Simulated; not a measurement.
# A point defect in TiO2: O vacancy, part 2 of 3

A defect calculation: O vacancy in TiO2, supercell of 30 sites, in the charges +2, +1, 0.

DFT PBE+U, scalar-relativistic, plane waves, PAW. The steps go on from the part before.

### 8 Charge state +1


File input.yaml:

```yaml
crystal:
  lattice:
    - [-5.7270010263, -1.9090003421, -4.8875564234]
    - [1.9090003421, -5.7270010263, 4.8875564234]
    - [-1.9090003421, 5.7270010263, 4.8875564234]
  atoms:
    - { symbol: Ti, position: [0.3924040253, 0.7972753787, 0.5971870819], spin: 0.333 }
    - { symbol: Ti, position: [0.2, 0.3990023824, 0.7990023824] }
    - { symbol: Ti, position: [0.0075959747, 0.0047830567, 0.0048713535], spin: 0.333 }
    - { symbol: Ti, position: [0.6055702696, 0.2017109264, 0.403628069] }
    - { symbol: Ti, position: [0.7944297304, 0.5980577994, 0.1961406569] }
    - { symbol: Ti, position: [0.7, 0.6475787834, 0.5475787834], spin: 0.333 }
    - { symbol: Ti, position: [0.5002027297, 0.2475107023, 0.7492501666] }
    - { symbol: Ti, position: [0.3003762768, 0.8525764635, 0.9536815703] }
    - { symbol: Ti, position: [0.8997972703, 0.0490474369, 0.3473079726] }
    - { symbol: Ti, position: [0.0996237232, 0.4533052934, 0.1522001867] }
    - { symbol: O, position: [0.4953840669, 0.4485770248, 0.9554099543] }
    - { symbol: O, position: [0.3022541548, 0.0521987535, 0.159965552] }
    - { symbol: O, position: [0.9046159331, 0.2600258873, 0.5531929579] }
    - { symbol: O, position: [0.0977458452, 0.6577113972, 0.3499445988] }
    - { symbol: O, position: [0.3992109103, 0.0062990003, 0.8090917198] }
    - { symbol: O, position: [0.2, 0.6053388688, 0.0053388688] }
    - { symbol: O, position: [0.0007890897, 0.2098808095, 0.20708809] }
    - { symbol: O, position: [0.5979138443, 0.4018531653, 0.6030056135] }
    - { symbol: O, position: [0.8020861557, 0.8050917693, 0.4039393211] }
    - { symbol: O, position: [0.7, 0.4392457499, 0.3392457499] }
    - { symbol: O, position: [0.5173793613, 0.0472277193, 0.5572314523] }
    - { symbol: O, position: [0.3128900679, 0.6488619844, 0.7529393701] }
    - { symbol: O, position: [0.8826206387, 0.839852091, 0.1298483579] }
    - { symbol: O, position: [0.0871099321, 0.2400493022, 0.9359719165] }
    - { symbol: O, position: [0.7998568833, 0.3955843344, 0.9924050249] }
    - { symbol: O, position: [0.6001431167, 0.9925481416, 0.1957274511] }
    - { symbol: O, position: [0.4074237699, 0.6030276855, 0.4054154729] }
    - { symbol: O, position: [-0.0074237699, 0.797991703, 0.7956039156] }
    - { symbol: O, position: [0.2, 0.1924882144, 0.5924882144] }
  host:
    lattice:
      - [-1.9090003421, 1.9090003421, 4.8875564234]
      - [1.9090003421, -1.9090003421, 4.8875564234]
      - [1.9090003421, 1.9090003421, -4.8875564234]
    atoms:
      - { symbol: Ti, position: [0.0, 0.0, 0.0] }
      - { symbol: Ti, position: [0.75, 0.25, 0.5] }
      - { symbol: O, position: [0.955298175, 0.455298175, 0.5] }
      - { symbol: O, position: [0.205298175, 0.205298175, 0.0] }
      - { symbol: O, position: [0.544701825, 0.044701825, 0.5] }
      - { symbol: O, position: [0.794701825, 0.794701825, 0.0] }
total_charge: 1
basis:
  ecutwfc: 420
  xc_grid: 2
kpoints:
  mp_grid: { grid: [2, 2, 2], shift: [0.5, 0.5, 0.5] }
hamiltonian:
  xc: pbe
  hubbard: { sites: [{ species: Ti, l: d, u_eff: 4.0 }] }
scf:
  occupations: { method: gaussian, width: 0.01 }
output:
  forces: true
  stress: false
  eigenvalues: true
  populations: true
  charged_corrections:
    defect_position: [0.7, 0.85529817, 0.75529817]
    epsilon: [[42.7312, 0.0, 0.0], [0.0, 42.7312, 0.0], [0.0, 0.0, 23.026]]
  write_density: true
  write_potential: true
  elf: true
  volumetric_format: npy
magnetization:
  spin_polarized: true
relax:
  adjacent_minimum: "off"
  f_tol: 0.025
  max_steps: 45
```

The run is started by

```sh
dft run input.yaml --threads 4 --pin off --max-ram 10240MiB --backend cpu --events-out ev --progress --plain --runs-dir out
```

What it wrote (excerpt; [...] marks lines left out):

```text
Warning: RAYON_NUM_THREADS=4 ignored (pool sized by the plan → 4); use --threads N
Ti: projections on atomic orbitals take those of the free atom [Ne] 3s2 3p6 3d2 4s2, of charge +0.00 (hamiltonian.pseudopotentials.projection_atoms); the dataset's partial waves leave at most 4.1e-7 of an orbital's norm unspanned inside its sphere
[...]
Starting moments: Σ|m| = 0.999 μB on 3 of 29 sites; this step starts from the density that it was given
[...]
spin=Collinear: Resta preconditioning applied to the charge; magnetization (m = ρ↑ − ρ↓) channel mixes plain (no charge-response kernel on spin).
[...]
SCF iter   6: F=-35793.799726 eV  HF=-35793.799751 eV  |F-HF|=2.51e-5  |Δ(HF+E_count)|=   5.49e-5  Δρ=6.56e-5 (↑6.06e-5 ↓6.56e-5)  dr2=4.83e-5  dr2_m=1.88e-6  M=1.000 μB ∫|m|=1.247 μB  β_m=0.71  ethr=4.29e-8  ⟨swp⟩=15.9  Hψ=9984  notcnv=0
[...]
```

### 9 The output, continued: O vacancy (site e), charge +1, atoms relaxed at the host's cell

The log, continued (excerpt; [...] marks lines left out):

```text
SCF iter   7: F=-35793.799754 eV  HF=-35793.799755 eV  |F-HF|=1.08e-6  |Δ(HF+E_count)|=   4.26e-6  Δρ=2.86e-5 (↑2.86e-5 ↓1.82e-5)  dr2=7.10e-6  dr2_m=6.68e-7  M=1.000 μB ∫|m|=1.247 μB  β_m=0.78  ethr=2.07e-8  ⟨swp⟩=9.5  Hψ=8261  notcnv=0
[...]
  F Makov-Payne    = -35793.810659  (F + E_corr1; no measured alignment; for a localised charge, not one spread in a band: unchecked)
  no potential alignment in this run, which stands beside a crystal: run the host's input off dft write-host-input, and read the two finished runs by dft place-levels (neither reads a slab, a wire or a sheet, whose cell leaves a vacuum)
--- Band table (eV; the first three rows and the last of 8) ---
```

### 10 The output, continued: O vacancy (site e), charge +1, atoms relaxed at the host's cell

Output, continued:

```text
[... 4 lines left out ...]
Occupation matrices written to <dir>
--- Relaxed structure (7 steps of the walk, 7 accepted, 0 SCFs on fresh bases) ---
  F+E_penalty+E_count = -35793.89500027 eV   max|allowed force component| = 2.022e-2 eV/Å
  atoms:
    - { symbol: Ti, position: [0.37511089291064925, 0.7942780478386462, 0.59025010873568] }
    - { symbol: Ti, position: [0.19999999999999998, 0.3983589101646093, 0.7983589101749542] }
    - { symbol: Ti, position: [0.024889107089350698, 0.015139215814685891, 0.019167154938341886] }
    - { symbol: Ti, position: [0.6077438147593179, 0.19719665745104145, 0.4093307780464799] }
    - { symbol: Ti, position: [0.7922561852406821, 0.601586963276817, 0.18945284270206822] }
    - { symbol: Ti, position: [0.7, 0.6350595875595391, 0.5350595875698838] }
    - { symbol: Ti, position: [0.4988362430722601, 0.24655232416747977, 0.7493453112703558] }
    - { symbol: Ti, position: [0.30254641839973456, 0.8509663711362071, 0.954154284343684] }
    - { symbol: Ti, position: [0.9011637569277401, 0.050509068187750694, 0.34771608110556457] }
    - { symbol: Ti, position: [0.09745358160026552, 0.4516078659336046, 0.14841995274681719] }
    - { symbol: O, position: [0.495172656284346, 0.44826720716726354, 0.9546524027467735] }
    - { symbol: O, position: [0.304281139343717, 0.050404131887374685, 0.1641276268788266] }
    - { symbol: O, position: [0.9048273437156537, 0.25947974645208244, 0.553094550893262] }
    - { symbol: O, position: [0.095718860656283, 0.6598464875247648, 0.3461229925540024] }
    - { symbol: O, position: [0.38912802509963645, 0.003768518997367215, 0.8046980759678074] }
    - { symbol: O, position: [0.20000000000000004, 0.604925191006002, 0.0049251910163467805] }
    - { symbol: O, position: [0.010871974900363448, 0.21557005085782593, 0.21464049390807552] }
    - { symbol: O, position: [0.5976187758063403, 0.39858849207595615, 0.6020614788245731] }
    - { symbol: O, position: [0.8023812241936596, 0.804442703007888, 0.4009697162799606] }
    - { symbol: O, position: [0.7, 0.44133231537750117, 0.3413323153878459] }
    - { symbol: O, position: [0.5221866385270499, 0.046529746340559126, 0.5624316812397016] }
    - { symbol: O, position: [0.31337746834510816, 0.649600471528994, 0.7535599729254014] }
    - { symbol: O, position: [0.87781336147295, 0.8402450427023068, 0.12434310782385392] }
    - { symbol: O, position: [0.08662253165489184, 0.2401825045699485, 0.9362230031942307] }
    - { symbol: O, position: [0.7998166678437229, 0.3929503689053318, 0.9937404671096586] }
    - { symbol: O, position: [0.6001833321562772, 0.9939237992555909, 0.19313370107195366] }
    - { symbol: O, position: [0.4175946214942189, 0.6115591310960093, 0.417037360417864] }
    - { symbol: O, position: [-0.017594621494218907, 0.7994427389133001, 0.7939645096121353] }
    - { symbol: O, position: [0.2, 0.1923881656035537, 0.5923881656138985] }
--- Löwdin populations: 29 sites ---
  site symbol       q [e]    m [muB]
     0     Ti     10.5491     0.3998
     1     Ti     10.4331     0.0026
     2     Ti     10.5491     0.3998
     3     Ti     10.4488     0.0190
     4     Ti     10.4488     0.0190
     5     Ti     10.4993     0.1673
     6     Ti     10.4465     0.0116
     7     Ti     10.4374     0.0203
     8     Ti     10.4465     0.0116
     9     Ti     10.4374     0.0203
    10      O      6.6856    -0.0012
    11      O      6.6843    -0.0026
    12      O      6.6856    -0.0012
    13      O      6.6843    -0.0026
    14      O      6.7088    -0.0161
    15      O      6.7032    -0.0021
    16      O      6.7088    -0.0161
    17      O      6.7045    -0.0033
    18      O      6.7045    -0.0033
    19      O      6.6805    -0.0012
    20      O      6.7164    -0.0090
    21      O      6.7198    -0.0106
    22      O      6.7164    -0.0090
    23      O      6.7198    -0.0106
    24      O      6.6886     0.0012
    25      O      6.6886     0.0012
    26      O      6.7330    -0.0143
    27      O      6.7330    -0.0143
    28      O      6.7005    -0.0011
  spilling = 0.004026 (of n_electrons = 233.000000)
```

Wall time 3.6 min (4 threads of Arm Neoverse V2, shared host); peak memory 1.5 GiB.

Step by step:

```csv
step,energy from step 1 (eV/cell),largest force component (eV/Å)
1,0.0000,2.0966
2,-0.3178,0.6129
3,-0.3863,0.2057
4,-0.4041,0.1173
5,-0.4111,0.0670
6,-0.4127,0.0288
7,-0.4130,0.0202
```

Step 1 is the start.

The atom that moved most is Ti6, by 0.12 Å.

Total moment 1.00 μB. The largest moments inside atomic spheres (μB): Ti3 (0.22), Ti1 (0.22), Ti6 (0.09).

The maps below use the cell's axes, with the origin moved to put the defect at the centre.

Density in a lattice plane of the grid's cell (edges 7.77 and 7.77 Å, at 0.481 of the third edge), which holds Ti and O.

Values in e/Å³, 12 rows by 12 columns:
```
0.04 0.05 0.06 0.14 0.23 0.11 0.08 0.53 4.30 2.21 0.16 0.03
0.10 0.18 0.30 0.29 0.22 0.06 0.11 1.61 6.06 1.06 0.09 0.06
0.31 5.55 3.67 0.21 0.06 0.02 0.09 0.47 0.59 0.18 0.10 0.11
2.45 9.26 2.14 0.12 0.04 0.02 0.04 0.08 0.13 0.31 0.65 0.39
0.65 0.87 0.26 0.15 0.05 0.03 0.04 0.07 0.23 2.26 4.41 0.65
0.13 0.29 0.28 0.21 0.09 0.05 0.05 0.08 0.37 2.72 1.69 0.18
0.12 0.28 2.37 3.63 0.28 0.07 0.05 0.07 0.19 0.30 0.11 0.04
0.07 0.75 7.31 3.58 0.14 0.06 0.04 0.08 0.14 0.08 0.02 0.02
0.11 0.39 1.12 0.23 0.08 0.04 0.08 0.60 1.26 0.26 0.04 0.04
0.16 0.12 0.10 0.07 0.03 0.03 0.37 4.58 3.75 0.27 0.04 0.08
0.07 0.04 0.03 0.02 0.02 0.05 0.50 2.10 0.67 0.12 0.05 0.07
0.02 0.02 0.02 0.03 0.06 0.07 0.15 0.22 0.33 0.38 0.11 0.03
```
Columns run along the first of these edges and rows up along the second, over one cell in 12 and 12 even steps from the bottom left corner. Atoms in the plane (fractional): Ti at (0.10, 0.70), O at (0.67, 0.87).

ELF in the same plane.

Values, 12 rows by 12 columns:
```
0.05 0.03 0.04 0.25 0.55 0.23 0.05 0.62 0.70 0.81 0.41 0.02
0.11 0.05 0.09 0.31 0.52 0.10 0.26 0.82 0.55 0.78 0.11 0.08
0.09 0.60 0.60 0.07 0.07 0.01 0.29 0.73 0.64 0.09 0.06 0.07
0.60 0.16 0.50 0.07 0.06 0.01 0.08 0.13 0.04 0.22 0.70 0.36
0.26 0.25 0.09 0.16 0.09 0.10 0.33 0.25 0.28 0.80 0.72 0.58
0.11 0.31 0.12 0.06 0.06 0.45 0.61 0.31 0.58 0.79 0.82 0.28
0.31 0.19 0.52 0.68 0.31 0.38 0.26 0.08 0.26 0.52 0.28 0.03
0.06 0.27 0.45 0.61 0.06 0.14 0.04 0.04 0.12 0.07 0.01 0.02
0.13 0.12 0.37 0.06 0.07 0.05 0.15 0.73 0.82 0.61 0.05 0.04
0.37 0.07 0.07 0.05 0.03 0.03 0.64 0.71 0.77 0.58 0.03 0.23
0.16 0.03 0.02 0.01 0.01 0.06 0.68 0.80 0.62 0.10 0.04 0.16
0.01 0.01 0.01 0.03 0.15 0.05 0.18 0.13 0.26 0.60 0.21 0.02
```
Columns run along the first of these edges and rows up along the second, over one cell in 12 and 12 even steps from the bottom left corner. Atoms in the plane (fractional): Ti at (0.10, 0.70), O at (0.67, 0.87).

Both are smooth fields of the valence electrons: close to the nuclei they are not physical.

Spin density (up less down) in a lattice plane of the grid's cell (edges 7.77 and 7.77 Å, at 0.481 of the third edge), which holds Ti and O.

Values in e/Å³, 12 rows by 12 columns:
```
 0.00  0.00  0.00  0.00  0.00  0.00  0.00  0.00 -0.01  0.00  0.00  0.00
 0.00  0.00  0.00  0.00  0.00  0.00  0.00  0.00 -0.01  0.00  0.00  0.00
 0.00  0.01  0.00  0.00  0.00  0.00  0.00  0.00  0.00  0.00  0.00  0.00
 0.00  0.01  0.00  0.00  0.00  0.00  0.01  0.01  0.01  0.00  0.00  0.00
 0.00  0.00  0.00  0.00  0.00  0.01  0.02  0.04  0.02  0.00 -0.03  0.00
 0.00  0.00  0.00  0.00  0.03  0.04  0.04  0.03  0.00  0.00  0.00  0.00
 0.00  0.00  0.10  0.07  0.10  0.04  0.03  0.02  0.00  0.00  0.00  0.00
 0.00  0.05  0.15  0.06  0.03  0.01  0.01  0.00  0.00  0.00  0.00  0.00
 0.01  0.02  0.01  0.00  0.00  0.00  0.00  0.00  0.00  0.00  0.00  0.00
 0.00  0.00  0.00  0.00  0.00  0.00  0.00  0.00  0.00  0.00  0.00  0.00
 0.00  0.00  0.00  0.00  0.00  0.00  0.00  0.00  0.00  0.00  0.00  0.00
 0.00  0.00  0.00  0.00  0.00  0.00  0.00  0.00  0.00  0.00  0.00  0.00
```
Columns run along the first of these edges and rows up along the second, over one cell in 12 and 12 even steps from the bottom left corner. Atoms in the plane (fractional): Ti at (0.10, 0.70), O at (0.67, 0.87).

The highest ELF values outside the cores: 0.84 in the shell around O, 0.6 Å from O; 0.84 on the O–Ti line, 0.7 Å from O; 0.84 beside O, off the lines to its neighbours, 0.7 Å from O.

### 11 Charge +1 again, with another moment

From the relaxed positions the run starts again with a total moment of 3 μB; the lower of the two states is kept.

File input.yaml:

```yaml
crystal:
  lattice:
    - [-5.7270010263, -1.9090003421, -4.8875564234]
    - [1.9090003421, -5.7270010263, 4.8875564234]
    - [-1.9090003421, 5.7270010263, 4.8875564234]
  atoms:
    - { symbol: Ti, position: [0.3751108929, 0.7942780478, 0.5902501087], spin: 1.0 }
    - { symbol: Ti, position: [0.2, 0.3983589102, 0.7983589102] }
    - { symbol: Ti, position: [0.0248891071, 0.0151392158, 0.0191671549], spin: 1.0 }
    - { symbol: Ti, position: [0.6077438148, 0.1971966575, 0.409330778] }
    - { symbol: Ti, position: [0.7922561852, 0.6015869633, 0.1894528427] }
    - { symbol: Ti, position: [0.7, 0.6350595876, 0.5350595876], spin: 1.0 }
    - { symbol: Ti, position: [0.4988362431, 0.2465523242, 0.7493453113] }
    - { symbol: Ti, position: [0.3025464184, 0.8509663711, 0.9541542843] }
    - { symbol: Ti, position: [0.9011637569, 0.0505090682, 0.3477160811] }
    - { symbol: Ti, position: [0.0974535816, 0.4516078659, 0.1484199527] }
    - { symbol: O, position: [0.4951726563, 0.4482672072, 0.9546524027] }
    - { symbol: O, position: [0.3042811393, 0.0504041319, 0.1641276269] }
    - { symbol: O, position: [0.9048273437, 0.2594797465, 0.5530945509] }
    - { symbol: O, position: [0.0957188607, 0.6598464875, 0.3461229926] }
    - { symbol: O, position: [0.3891280251, 0.003768519, 0.804698076] }
    - { symbol: O, position: [0.2, 0.604925191, 0.004925191] }
    - { symbol: O, position: [0.0108719749, 0.2155700509, 0.2146404939] }
    - { symbol: O, position: [0.5976187758, 0.3985884921, 0.6020614788] }
    - { symbol: O, position: [0.8023812242, 0.804442703, 0.4009697163] }
    - { symbol: O, position: [0.7, 0.4413323154, 0.3413323154] }
    - { symbol: O, position: [0.5221866385, 0.0465297463, 0.5624316812] }
    - { symbol: O, position: [0.3133774683, 0.6496004715, 0.7535599729] }
    - { symbol: O, position: [0.8778133615, 0.8402450427, 0.1243431078] }
    - { symbol: O, position: [0.0866225317, 0.2401825046, 0.9362230032] }
    - { symbol: O, position: [0.7998166678, 0.3929503689, 0.9937404671] }
    - { symbol: O, position: [0.6001833322, 0.9939237993, 0.1931337011] }
    - { symbol: O, position: [0.4175946215, 0.6115591311, 0.4170373604] }
    - { symbol: O, position: [-0.0175946215, 0.7994427389, 0.7939645096] }
    - { symbol: O, position: [0.2, 0.1923881656, 0.5923881656] }
  host:
    lattice:
      - [-1.9090003421, 1.9090003421, 4.8875564234]
      - [1.9090003421, -1.9090003421, 4.8875564234]
      - [1.9090003421, 1.9090003421, -4.8875564234]
    atoms:
      - { symbol: Ti, position: [0.0, 0.0, 0.0] }
      - { symbol: Ti, position: [0.75, 0.25, 0.5] }
      - { symbol: O, position: [0.955298175, 0.455298175, 0.5] }
      - { symbol: O, position: [0.205298175, 0.205298175, 0.0] }
      - { symbol: O, position: [0.544701825, 0.044701825, 0.5] }
      - { symbol: O, position: [0.794701825, 0.794701825, 0.0] }
total_charge: 1
basis:
  ecutwfc: 420
  xc_grid: 2
kpoints:
  mp_grid: { grid: [2, 2, 2], shift: [0.5, 0.5, 0.5] }
hamiltonian:
  xc: pbe
  hubbard: { sites: [{ species: Ti, l: d, u_eff: 4.0 }] }
scf:
  occupations: { method: gaussian, width: 0.01 }
output:
  forces: true
  stress: false
  eigenvalues: true
  populations: true
  charged_corrections:
    defect_position: [0.7, 0.85529817, 0.75529817]
    epsilon: [[42.7312, 0.0, 0.0], [0.0, 42.7312, 0.0], [0.0, 0.0, 23.026]]
magnetization:
  spin_polarized: true
relax:
  adjacent_minimum: "off"
  f_tol: 0.025
  max_steps: 45
```

The run is started by

```sh
dft run input.yaml --threads 4 --pin off --max-ram 10240MiB --backend cpu --events-out ev --progress --plain --runs-dir out
```

What it wrote (excerpt; [...] marks lines left out):

```text
Warning: RAYON_NUM_THREADS=4 ignored (pool sized by the plan → 4); use --threads N
Ti: projections on atomic orbitals take those of the free atom [Ne] 3s2 3p6 3d2 4s2, of charge +0.00 (hamiltonian.pseudopotentials.projection_atoms); the dataset's partial waves leave at most 4.1e-7 of an orbital's norm unspanned inside its sphere
[...]
relax step   2: F+E_penalty+E_count = -35793.89500027 eV  Δ(F+E_penalty+E_count) = -3.612e-7 eV  max|allowed force component| = 2.022e-2 eV/Å  Δτ_max = 0.0000 Å  (6 SCF iters, accepted)
SCF converged after 6 iterations
Magnetization: 1.0000 μB (117.0000 up, 116.0000 down)
Absolute magnetization: 1.2511 μB (∫|ρ↑−ρ↓|, with the PAW one-centre terms)
Spin contamination: 0.0195 ħ² per cell (⟨S²⟩ above its minimum at these occupations)
[...]
Free energy (F): -35793.895000 eV
[...]
E sigma→0 (E₀):  -35793.895000 eV
Fermi energy:    9.308296 eV
[...]
```

[end of part 2 of 3]
